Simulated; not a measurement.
# WS2: Se on a S site, part 2 of 3

What does Se on a S site do to the electrons of WS2 (P6_3/mmc host)? The defect is relaxed in a supercell and its densities are compared with the perfect crystal's.

DFT PBE, scalar-relativistic, plane waves, PAW.

### Step 4. The neutral defect

The COD entry's cell or inner coordinates are ideal or old and differ from later refinements, so a difference from it is no clean test against experiment.

File input.yaml:

```yaml
crystal:
  lattice:
    - [9.54, 0.0, 0.0]
    - [-4.77, 8.261882, 0.0]
    - [0.0, 0.0, 12.5]
  atoms:
    - { symbol: W, position: [0.1111624088, 0.2224043503, 0.2495478795] }
    - { symbol: W, position: [0.111131937, 0.5558097012, 0.2494903238] }
    - { symbol: W, position: [0.1111304116, 0.8889637933, 0.2494958831] }
    - { symbol: W, position: [0.4446507415, 0.2224760734, 0.2494938018] }
    - { symbol: W, position: [0.444661523, 0.5558289239, 0.2494817608] }
    - { symbol: W, position: [0.4445096694, 0.8890791849, 0.2495977972] }
    - { symbol: W, position: [0.7777667118, 0.2224518524, 0.2494810923] }
    - { symbol: W, position: [0.7778572616, 0.5557380826, 0.2495796585] }
    - { symbol: W, position: [0.7777638815, 0.8889374679, 0.2494863897] }
    - { symbol: W, position: [0.2232785446, 0.1104149956, 0.7502808715], spin: 0.2 }
    - { symbol: W, position: [0.2233021655, 0.447074937, 0.7502612155], spin: 0.2 }
    - { symbol: W, position: [0.2222049816, 0.7781862255, 0.7516246242] }
    - { symbol: W, position: [0.5555220664, 0.1115045494, 0.751626325] }
    - { symbol: W, position: [0.5556209998, 0.4448839043, 0.7511178885] }
    - { symbol: W, position: [0.5555342479, 0.7781617191, 0.7516528142] }
    - { symbol: W, position: [0.8865934753, 0.110396383, 0.7502668895], spin: 0.2 }
    - { symbol: W, position: [0.8888228475, 0.4449155365, 0.7510573413] }
    - { symbol: W, position: [0.8888464936, 0.7780845573, 0.7511121938] }
    - { symbol: Se, position: [0.1110125936, 0.2225867746, 0.6119773629], spin: 0.2 }
    - { symbol: S, position: [0.1110496199, 0.5573875678, 0.6255659066] }
    - { symbol: S, position: [0.1110240024, 0.8878369743, 0.6256033712] }
    - { symbol: S, position: [0.4458769215, 0.2226879011, 0.6256307517] }
    - { symbol: S, position: [0.4459090574, 0.5573330537, 0.6256234126] }
    - { symbol: S, position: [0.4444360046, 0.8892655131, 0.6262843413] }
    - { symbol: S, position: [0.7763330417, 0.2227215536, 0.6255964564] }
    - { symbol: S, position: [0.7777332386, 0.5559392903, 0.6256720946] }
    - { symbol: S, position: [0.7763581821, 0.8877692265, 0.6256203392] }
    - { symbol: S, position: [0.2222875736, 0.1113236969, 0.1241175711] }
    - { symbol: S, position: [0.2222896814, 0.4446133384, 0.1241096555] }
    - { symbol: S, position: [0.2223343731, 0.7779955816, 0.1240961666] }
    - { symbol: S, position: [0.5555860079, 0.1112428297, 0.1240829908] }
    - { symbol: S, position: [0.5557226936, 0.4446796037, 0.1240882485] }
    - { symbol: S, position: [0.5555963521, 0.7780027864, 0.1240827866] }
    - { symbol: S, position: [0.888957418, 0.1112895172, 0.1241033774] }
    - { symbol: S, position: [0.8889228569, 0.4446663748, 0.1240935886] }
    - { symbol: S, position: [0.8889260745, 0.7778841177, 0.1240921702] }
    - { symbol: S, position: [0.1110322264, 0.2226664564, 0.8734924004] }
    - { symbol: S, position: [0.1109642416, 0.5556782722, 0.8765899646] }
    - { symbol: S, position: [0.1109965611, 0.8894946819, 0.8766259109] }
    - { symbol: S, position: [0.4442318849, 0.2227272653, 0.8766103956] }
    - { symbol: S, position: [0.444234174, 0.5556616349, 0.8766320303] }
    - { symbol: S, position: [0.4444183022, 0.8893007262, 0.8772200336] }
    - { symbol: S, position: [0.7780228324, 0.2227712657, 0.8765984387] }
    - { symbol: S, position: [0.7777882663, 0.555965448, 0.8765188802] }
    - { symbol: S, position: [0.7780569852, 0.889459157, 0.876614815] }
    - { symbol: S, position: [0.2224820929, 0.1111324658, 0.3747736808] }
    - { symbol: S, position: [0.2224962668, 0.4449935474, 0.374759474] }
    - { symbol: S, position: [0.2222445771, 0.7779353647, 0.3750064989] }
    - { symbol: S, position: [0.5556538107, 0.1113350888, 0.3750034354] }
    - { symbol: S, position: [0.5556659681, 0.4446523134, 0.3750165208] }
    - { symbol: S, position: [0.5556452444, 0.7779531957, 0.3750059507] }
    - { symbol: S, position: [0.8885705462, 0.1110923606, 0.3747673386] }
    - { symbol: S, position: [0.888943904, 0.4446292213, 0.3750171805] }
    - { symbol: S, position: [0.8889370501, 0.7779219687, 0.3750129781] }
magnetization:
  spin_polarized: true
basis:
  ecutwfc: 420
  fft_grid_basis: typed
kpoints:
  mp_grid: { grid: [3, 3, 1] }
hamiltonian:
  xc: pbe
  pseudopotentials: { kind: paw }
scf:
  occupations: { method: gaussian, width: 0.05 }
output:
  forces: true
  stress: false
  eigenvalues: true
  bader: true
  write_density: true
  volumetric_format: npy
  populations: true
```

Started as:

```sh
> dft run input.yaml --threads 8 --pin off --max-ram 16384MiB --backend cpu --events-out ev --progress --plain --runs-dir out
```

Output:

```text
Warning: RAYON_NUM_THREADS=8 ignored (pool sized by the plan → 8); use --threads N
Engine: dft, aarch64-unknown-linux-gnu
Pseudopotentials: kind: paw
Pseudopotential: W, paw, valence charge 14, recommended cutoff 420 eV (normal), W.paw
Pseudopotential: Se, paw, valence charge 16, recommended cutoff 420 eV (normal), Se.paw
Pseudopotential: S, paw, valence charge 6, recommended cutoff 420 eV (normal), S.paw
Functional definition: PBE
  parameter kappa = 0.804
  parameter beta = 0.06672455060314922
  exchange = pbe_x(kappa = kappa, mu = beta*pi^2/3)
  correlation = pbe_c(beta = beta)
Crystal: 54 atoms, lattice volume = 985.229 Å³
Basis set: ecut = 420 eV, 19181 PW (Γ), exchange–correlation on 128×128×180 points (8 copies of the dense FFT grid, shifted against one another)
Bands: 294, of which v1, the nominal top of the filled ones, is band 239 counted from 1 (238 counted from 0)
Symmetry: 1 space group operations
Space group: P1 (ITA 1), of the structure as read, at distance tolerance 1.0e-4 Å
Magnetic group: BNS 1.1 (UNI 1), of the structure as read, at distance tolerance 1.0e-4 Å
k-points: 5 of 9 (time reversal used)
Non-local potential: W, projectors of the file, l = 0: 3, l = 1: 2, l = 2: 2, l = 3: 1
Non-local potential: Se, projectors of the file, l = 0: 2, l = 1: 2, l = 2: 3, l = 3: 1
Non-local potential: S, projectors of the file, l = 0: 2, l = 1: 2, l = 2: 2
PAW form: soft (Blöchl's): semilocal exchange-correlation on the pseudo side does not see the compensation charge
PAW one-centre angular grid: W, 590 points (default); XC on 64 Gauss nodes
PAW one-centre angular grid: Se, 590 points (default); XC on 64 Gauss nodes
PAW one-centre angular grid: S, 110 points (default); XC on 64 Gauss nodes
Starting moments: Σ|m| = 0.8 μB on 4 of 54 sites
Initial wavefunctions: pseudopotential atomic-orbital guess
Functional: x = pbe(κ = 0.804, μ = 0.2195149727645171), c = pbe(β = 0.06672455060314922)
SCF iter   1: F=—  HF=-224018.289777 eV  |F-HF|=—  |Δ(HF+E_count)|=         —  Δρ=2.36e-2 (↑2.36e-2 ↓2.31e-2)  dr2=2.36e1  dr2_m=2.43e-2  M=0.000 μB ∫|m|=0.131 μB  β_m=0.30  ethr=3.10e-3  ⟨swp⟩=6.0  Hψ=12284  notcnv=0
Mixer restart at iter 1: flushing history
preconditioner: auto → Resta (q_TF=auto, 2.418 Å⁻¹)  ε∞=7.0  [insulator: Δε(μ)=1.094 eV  Ē_g=8.686 eV  σ=0.050 eV  W_gap=1.00  n_scr=236 (ndim 8)  ℏωp=21.3 eV  f_vac=0.005  D(μ)=0.00/eV (n_scr^D=0)  ε∞_Penn≈7.0]
spin=Collinear: Resta preconditioning applied to the charge; magnetization (m = ρ↑ − ρ↓) channel mixes plain (no charge-response kernel on spin).
SCF iter   2: F=—  HF=-224014.038629 eV  |F-HF|=—  |Δ(HF+E_count)|=    4.25e0  Δρ=1.57e-2 (↑1.57e-2 ↓1.54e-2)  dr2=1.05e1  dr2_m=1.25e-2  M=0.000 μB ∫|m|=0.102 μB  β_m=0.54  ethr=3.10e-3  ⟨swp⟩=2.0  Hψ=3452  notcnv=0  defer=488
[... 9 lines left out ...]
SCF iter  12: F=—  HF=-224011.531286 eV  |F-HF|=—  |Δ(HF+E_count)|=   4.36e-7  Δρ=2.26e-6 (↑2.26e-6 ↓2.26e-6)  dr2=4.63e-7  dr2_m=1.40e-11  M=0.000 μB ∫|m|=0.000 μB  β_m=0.85  ethr=6.36e-10  ⟨swp⟩=2.0  Hψ=5150  notcnv=0  defer=488
SCF iter  13: F=—  HF=-224011.531286 eV  |F-HF|=—  |Δ(HF+E_count)|=   1.96e-7  Δρ=1.14e-6 (↑1.14e-6 ↓1.13e-6)  dr2=1.18e-7  dr2_m=1.80e-12  M=0.000 μB ∫|m|=0.000 μB  β_m=0.73  ethr=9.68e-11  ⟨swp⟩=2.0  Hψ=5150  notcnv=0  defer=488
SCF iter  14: F=-224011.531286 eV  HF=-224011.531286 eV  |F-HF|=2.44e-9  |Δ(HF+E_count)|=   6.81e-9  Δρ=4.53e-7 (↑4.53e-7 ↓4.52e-7)  dr2=1.16e-8  dr2_m=3.68e-13  M=0.000 μB ∫|m|=0.000 μB  ethr=2.09e-11  ⟨swp⟩=10.4  Hψ=12903  notcnv=0
SCF 1 converged in 14 iterations: F = -224011.531286 eV  dr2 = 1.16e-8
WARN: the starting moments were not kept: the SCF closed with an absolute magnetisation of 3.5e-6 μB, where they sum to 0.8 μB in size (4 sites). That is at most 0.1 of that sum. Measured as dr2_m measures the in/out step, that magnetisation stands 1.8e-13 eV from none, at or under the dr2_threshold of 1.0e-7 eV: it is no larger than a step whose dr2_m would equal this threshold. The system may hold no moment; this SCF shows only that its start led to no more than that. To try another start: raise the starting moments (crystal.atoms[].spin, magnetization.per_species, magnetization.initial_magnetization, or on a non-collinear deck that types none of these the spinor_matrix: blocks that start its atoms; where the total moment is fixed, keep their sum and leave initial_magnetization as it is; typed ones take the place of any that the run laid by itself, positive ones on a crystal's lanthanoids without a Hubbard term where scf.initial_density.shell_occupations: [] is typed) or, if the notice of its spin-set hold's release reads "site moments contracting" or "site moments show no strong build", lengthen the hold (scf.mixing.spin_hold: { on: { confirm: 4 } }). Each may lead to a state that holds a moment. A second SCF, from the converged charge density, with the starting moments and any scf.initial_density.shell_occupations laid on it anew, would have followed, and was not run: the deck does not ask for one (magnetization.retry_lost_moments is false, the default). To let it run, set magnetization.retry_lost_moments: true and run the deck again, where that key's refused combinations let it; where memory then withholds it, that run's warning says so.
SCF converged after 14 iterations
Magnetization: 0.0000 μB (239.0000 up, 239.0000 down)
Absolute magnetization: 0.0000 μB (∫|ρ↑−ρ↓|, with the PAW one-centre terms)
Spin contamination: 0.0000 ħ² per cell (⟨S²⟩ above its minimum at these occupations)
Per-site moments (μB) at R_I (Å): [(-1.8740412492104386e-9, 0.9958732880134934), (-4.2050955183463474e-9, 0.9952687215313927), (2.0960898722103593e-9, 0.9952669900900667), (-2.3427946183493952e-9, 0.9952738787683165), (-1.386940843977064e-9, 0.9952577879459722), (3.316648991669644e-9, 0.9959204770993473), (2.7969786658149666e-9, 0.9952814666950087), (1.1129994844452735e-9, 0.9958265142815287), (-4.365145991375733e-9, 0.9952418245458852), (-2.43877470646102e-7, 0.994293198222761), (-2.432491132983491e-7, 0.9942754145166849), (1.0657713799356481e-7, 0.9943101277324967), (1.0847642655615909e-7, 0.9942153113709555), (9.98882240957372e-8, 0.9956752059196627), (1.0793571229199704e-7, 0.9943283205976186), (-2.44103629645781e-7, 0.994328614170444), (1.0413543834718525e-7, 0.9954827965540574), (1.0226484999465528e-7, 0.9955694602997377), (7.388083423395475e-8, 1.045661139438581), (8.71986019789391e-9, 0.9943509634355066), (8.522219629476213e-9, 0.9943101277324967), (8.355975907323537e-9, 0.9942153113709555), (7.943150242848064e-9, 0.9942754145166849), (-4.6547364241946686e-8, 0.9956372359098772), (8.034809223271943e-9, 0.9942861995637317), (-2.2075274296959347e-8, 0.9954827965540574), (8.970115263377673e-9, 0.9943283205976186), (1.0458070310593492e-10, 0.9958732880134934), (7.377798028676026e-10, 0.9959079913529767), (6.068503842903916e-10, 0.9956837602744627), (-9.117187792674903e-10, 0.9957004627707563), (-1.0350533814640344e-9, 0.9957622041853302), (6.738595294126882e-10, 0.9956848044144442), (-9.654352996059534e-10, 0.9959186721234877), (-1.6631306356058526e-9, 0.9957525223270183), (1.1430455613527716e-10, 0.9957776750848656), (8.842567391114404e-8, 0.9943091604238057), (7.861214506815918e-9, 0.9951023780609222), (1.013433466748548e-8, 0.9952456145863059), (8.774897456544948e-9, 0.9951777824697896), (7.843517987216039e-9, 0.9951282902845157), (-4.544183797491536e-8, 0.9964154702724476), (7.125680819724581e-9, 0.9951063468858816), (-2.0637545360656362e-8, 0.9955694602997377), (8.392228009292545e-9, 0.9951296511841834), (1.126282431183047e-9, 0.9952669900900667), (1.4201149831166069e-9, 0.9952577879459722), (3.48988887756117e-11, 0.9959532292006689), (1.664153639334687e-9, 0.9959204770993473), (2.7460896602227073e-9, 0.9958575918604509), (9.716996063488016e-10, 0.9959435858775806), (2.263784167136888e-10, 0.9952418245458852), (2.7182298032710245e-11, 0.9958707116629425), (1.6305702106209773e-9, 0.9958265142815287)]
Free energy (F): -224011.531286 eV
Harris-Foulkes:  -224011.531286 eV  (|F-HF|=2.44e-9)
Internal energy: -224011.531286 eV  (E = F + TS)
E sigma→0 (E₀):  -224011.531286 eV
Fermi energy:    11.912790 eV
--- Per-component energies (eV) ---
  E_band       = -3872.537676
  E_kinetic    = 12003.528170
  E_local      = -35117.556714  (includes V_loc(G=0)·N_el)
  E_nonlocal   = 408.230663
  E_hartree    = 14261.335956
  E_xc         = -8326.088393
  E_vxc        = -7481.732177  (∫ρ·V_xc dr)
  E_paw        = -177047.162071  (= ΣΔE_a)
  E_vpaw       = -2207.679658  (= ΣTr[D̂ρ^β])
  E_aug_tail   = -0.001667  (compensation charges beyond the density's cutoff)
  E_ewald      = -30193.817229
  E_smearing   = -0.000000  (= −TS)
  E_closure    = 0.000000  (closes the sum)
  Σ components = -224011.531286   (vs F -224011.531286, Δ=0.00e0)
--- Forces (eV/Å), atoms counted from 1 ---
  atom   1  W      0.00204575     0.00023879     0.00371220
  atom   2  W     -0.00074406     0.00001844    -0.00006645
  atom   3  W     -0.00008233    -0.00103355    -0.00049193
  atom   4  W     -0.00080654    -0.00094461    -0.00113909
  atom   5  W     -0.00144057    -0.00148826     0.00059003
  atom   6  W      0.00006466    -0.00039569    -0.00537043
  atom   7  W      0.00062718     0.00054586     0.00098897
  atom   8  W     -0.00077911     0.00017253     0.00151008
  atom   9  W      0.00069672     0.00117965    -0.00040745
  atom  10  W     -0.00206455     0.00109086     0.04003684
  atom  11  W     -0.00010166    -0.00382751     0.03932024
  atom  12  W      0.00187870     0.00285314    -0.00542729
  atom  13  W     -0.00081921    -0.00273994    -0.00413669
  atom  14  W     -0.00069059     0.00025720    -0.00836249
  atom  15  W     -0.00278475     0.00154826    -0.00781004
  atom  16  W      0.00593770     0.00155011     0.04039323
  atom  17  W      0.00462296    -0.00238907    -0.00135409
  atom  18  W     -0.00195827     0.00136547    -0.01079483
  atom  19  Se     0.00259327     0.00268247    -0.02866749
  atom  20  S     -0.00291802     0.00046994    -0.00282481
  atom  21  S      0.00049970    -0.00254546    -0.00479282
  atom  22  S      0.00073773     0.00135531    -0.00895590
  atom  23  S      0.00060138     0.00277491    -0.00734796
  atom  24  S     -0.00041385     0.00100827    -0.01898785
  atom  25  S     -0.00107730    -0.00235955    -0.00811903
  atom  26  S     -0.00129806     0.00321113    -0.00012516
  atom  27  S     -0.00290965    -0.00037683    -0.00629371
  atom  28  S     -0.00073769     0.00000174    -0.00129365
  atom  29  S     -0.00033602    -0.00061779    -0.00107079
  atom  30  S     -0.00013179    -0.00039358     0.00036209
  atom  31  S      0.00000292     0.00090543     0.00153283
  atom  32  S     -0.00110704    -0.00068535     0.00140600
  atom  33  S      0.00043197    -0.00057630     0.00090443
  atom  34  S      0.00113353     0.00098836    -0.00081235
  atom  35  S      0.00104261    -0.00016247     0.00051706
  atom  36  S     -0.00013601     0.00112254     0.00148935
  atom  37  S      0.00332628    -0.00325555     0.00617800
  atom  38  S     -0.00222666    -0.00164644    -0.00078235
  atom  39  S     -0.00152385    -0.00294403    -0.00217308
  atom  40  S     -0.00017446     0.00210913     0.00072031
  atom  41  S      0.00212380    -0.00248925    -0.00222459
  atom  42  S      0.00085365    -0.00142076    -0.01053620
  atom  43  S      0.00123540     0.00251068    -0.00109031
  atom  44  S     -0.00083981    -0.00173920     0.00697534
  atom  45  S      0.00151546    -0.00074565     0.00006341
  atom  46  S      0.00230178    -0.00181852     0.00007300
  atom  47  S     -0.00132500     0.00419868     0.00075638
  atom  48  S      0.00131449     0.00184725     0.00082761
  atom  49  S     -0.00139083    -0.00111869     0.00106259
  atom  50  S      0.00015192     0.00089621     0.00058432
  atom  51  S     -0.00148778     0.00008700     0.00043689
  atom  52  S     -0.00302355    -0.00066071    -0.00026713
  atom  53  S     -0.00033951     0.00068427     0.00003047
  atom  54  S     -0.00007110     0.00070129     0.00129289
  max |Σ_I F_I| component: 3.86e-5 eV/Å
--- Band table (eV; the first three rows and the last of 10) ---
[... 4 lines left out ...]
--- Löwdin populations: 54 sites ---
  site symbol       q [e]    m [muB]
     0      W     13.5315    -0.0000
     1      W     13.5309    -0.0000
     2      W     13.5309     0.0000
     3      W     13.5309    -0.0000
     4      W     13.5309    -0.0000
     5      W     13.5305     0.0000
     6      W     13.5309     0.0000
     7      W     13.5302     0.0000
     8      W     13.5309    -0.0000
     9      W     13.5489    -0.0000
    10      W     13.5489    -0.0000
    11      W     13.5326     0.0000
    12      W     13.5327     0.0000
    13      W     13.5323     0.0000
    14      W     13.5326     0.0000
    15      W     13.5490    -0.0000
    16      W     13.5323     0.0000
    17      W     13.5323     0.0000
    18     Se     16.0428     0.0000
    19      S      6.1188     0.0000
    20      S      6.1187     0.0000
    21      S      6.1186     0.0000
    22      S      6.1186     0.0000
    23      S      6.1194    -0.0000
    24      S      6.1187     0.0000
    25      S      6.1185    -0.0000
    26      S      6.1187     0.0000
    27      S      6.1161     0.0000
    28      S      6.1161     0.0000
    29      S      6.1157     0.0000
    30      S      6.1157    -0.0000
    31      S      6.1158    -0.0000
    32      S      6.1157     0.0000
    33      S      6.1161    -0.0000
    34      S      6.1158    -0.0000
    35      S      6.1158    -0.0000
    36      S      6.1161     0.0000
    37      S      6.1182     0.0000
    38      S      6.1183     0.0000
    39      S      6.1183     0.0000
    40      S      6.1183     0.0000
    41      S      6.1210    -0.0000
    42      S      6.1183     0.0000
    43      S      6.1174    -0.0000
    44      S      6.1183     0.0000
    45      S      6.1219     0.0000
    46      S      6.1219     0.0000
    47      S      6.1168     0.0000
    48      S      6.1168     0.0000
    49      S      6.1181     0.0000
    50      S      6.1168     0.0000
    51      S      6.1219     0.0000
    52      S      6.1182    -0.0000
    53      S      6.1181     0.0000
  spilling = 0.008809 (of n_electrons = 478.000000)
--- Bader charges: 54 sites ---
  site symbol  charge [e]  shift [e]    m [muB]
     0      W      1.3765     0.0049     0.0000
     1      W      1.3771     0.0049     0.0000
     2      W      1.3771     0.0049     0.0000
     3      W      1.3771     0.0049     0.0000
     4      W      1.3771     0.0049     0.0000
     5      W      1.3770     0.0049     0.0000
     6      W      1.3771     0.0049     0.0000
     7      W      1.3775     0.0049     0.0000
     8      W      1.3771     0.0049     0.0000
     9      W      1.3245     0.0045     0.0000
    10      W      1.3244     0.0045     0.0000
    11      W      1.3771     0.0049     0.0000
    12      W      1.3772     0.0049     0.0000
    13      W      1.3753     0.0049     0.0000
    14      W      1.3771     0.0049     0.0000
    15      W      1.3245     0.0045     0.0000
    16      W      1.3753     0.0049     0.0000
    17      W      1.3753     0.0049     0.0000
    18     Se     -0.4624     0.0012     0.0000
    19      S     -0.6950     0.0025     0.0000
    20      S     -0.6950     0.0025     0.0000
    21      S     -0.6951     0.0025     0.0000
    22      S     -0.6950     0.0025     0.0000
    23      S     -0.6898     0.0024     0.0000
    24      S     -0.6951     0.0025     0.0000
    25      S     -0.6888     0.0024     0.0000
    26      S     -0.6950     0.0025     0.0000
    27      S     -0.6871     0.0024     0.0000
    28      S     -0.6871     0.0024     0.0000
    29      S     -0.6873     0.0024     0.0000
    30      S     -0.6873     0.0024     0.0000
    31      S     -0.6874     0.0024     0.0000
    32      S     -0.6873     0.0024     0.0000
    33      S     -0.6871     0.0024     0.0000
    34      S     -0.6874     0.0024     0.0000
    35      S     -0.6874     0.0024     0.0000
    36      S     -0.7003     0.0025     0.0000
    37      S     -0.6886     0.0024     0.0000
    38      S     -0.6886     0.0024     0.0000
    39      S     -0.6887     0.0024     0.0000
    40      S     -0.6886     0.0024     0.0000
    41      S     -0.6903     0.0024     0.0000
    42      S     -0.6886     0.0024     0.0000
    43      S     -0.6887     0.0024     0.0000
    44      S     -0.6887     0.0024     0.0000
    45      S     -0.6955     0.0024     0.0000
    46      S     -0.6956     0.0024     0.0000
    47      S     -0.6879     0.0024     0.0000
    48      S     -0.6878     0.0024     0.0000
    49      S     -0.6887     0.0024     0.0000
    50      S     -0.6878     0.0024     0.0000
    51      S     -0.6955     0.0024     0.0000
    52      S     -0.6887     0.0024     0.0000
    53      S     -0.6887     0.0024     0.0000
  estimated error of the sums over rays = 4.0e-4 e
```

It took 3.2 min on 8 threads of Arm Neoverse V2, shared host; peak memory 10 GiB.

Density of the defect cell less that of the perfect one in a lattice plane of the grid's cell (edges 9.54 and 12.50 Å, at 0.222 of the third edge), which holds W and Se and S.

Values in e/Å³, 12 rows by 10 columns:
```
 0.00  0.00 -0.02  0.00  0.02  0.02  0.00  0.02  0.00  0.01
 0.01 -0.01  0.01  0.00 -0.01 -0.02  0.00 -0.01  0.00  0.00
-0.03 -0.01 -0.02 -0.01  0.00  0.00  0.01  0.00  0.00  0.00
-0.01  0.98 -0.11  0.00  0.00  0.02  0.00  0.03  0.00 -0.01
 0.09 11.52  0.20  0.01 -0.02  0.01  0.00  0.02 -0.01 -0.01
 0.03  0.06  0.03  0.00  0.00  0.00  0.00  0.00  0.00  0.00
 0.00  0.00  0.00  0.00  0.00  0.00  0.00  0.00  0.00  0.00
 0.00 -0.01  0.00  0.00 -0.01 -0.01  0.00  0.00 -0.01  0.00
 0.00  0.00  0.00  0.00  0.00  0.01  0.00  0.01  0.00  0.00
 0.00  0.01  0.00  0.00  0.01  0.01  0.00  0.00  0.01  0.00
 0.01  0.00  0.00  0.01  0.00  0.00  0.01  0.00  0.00  0.01
 0.00  0.00  0.00  0.00  0.00  0.00  0.00  0.00  0.00  0.00
```
Columns run along the first of these edges and rows up along the second, over one cell in 10 and 12 even steps from the bottom left corner. Atoms in the plane (fractional): W at (0.11, 0.25), W at (0.44, 0.25), W at (0.78, 0.25), Se at (0.11, 0.61), S at (0.45, 0.63), S at (0.78, 0.63), S at (0.11, 0.87), S at (0.44, 0.88), S at (0.78, 0.88).

(Continued in part 3 of 3.)
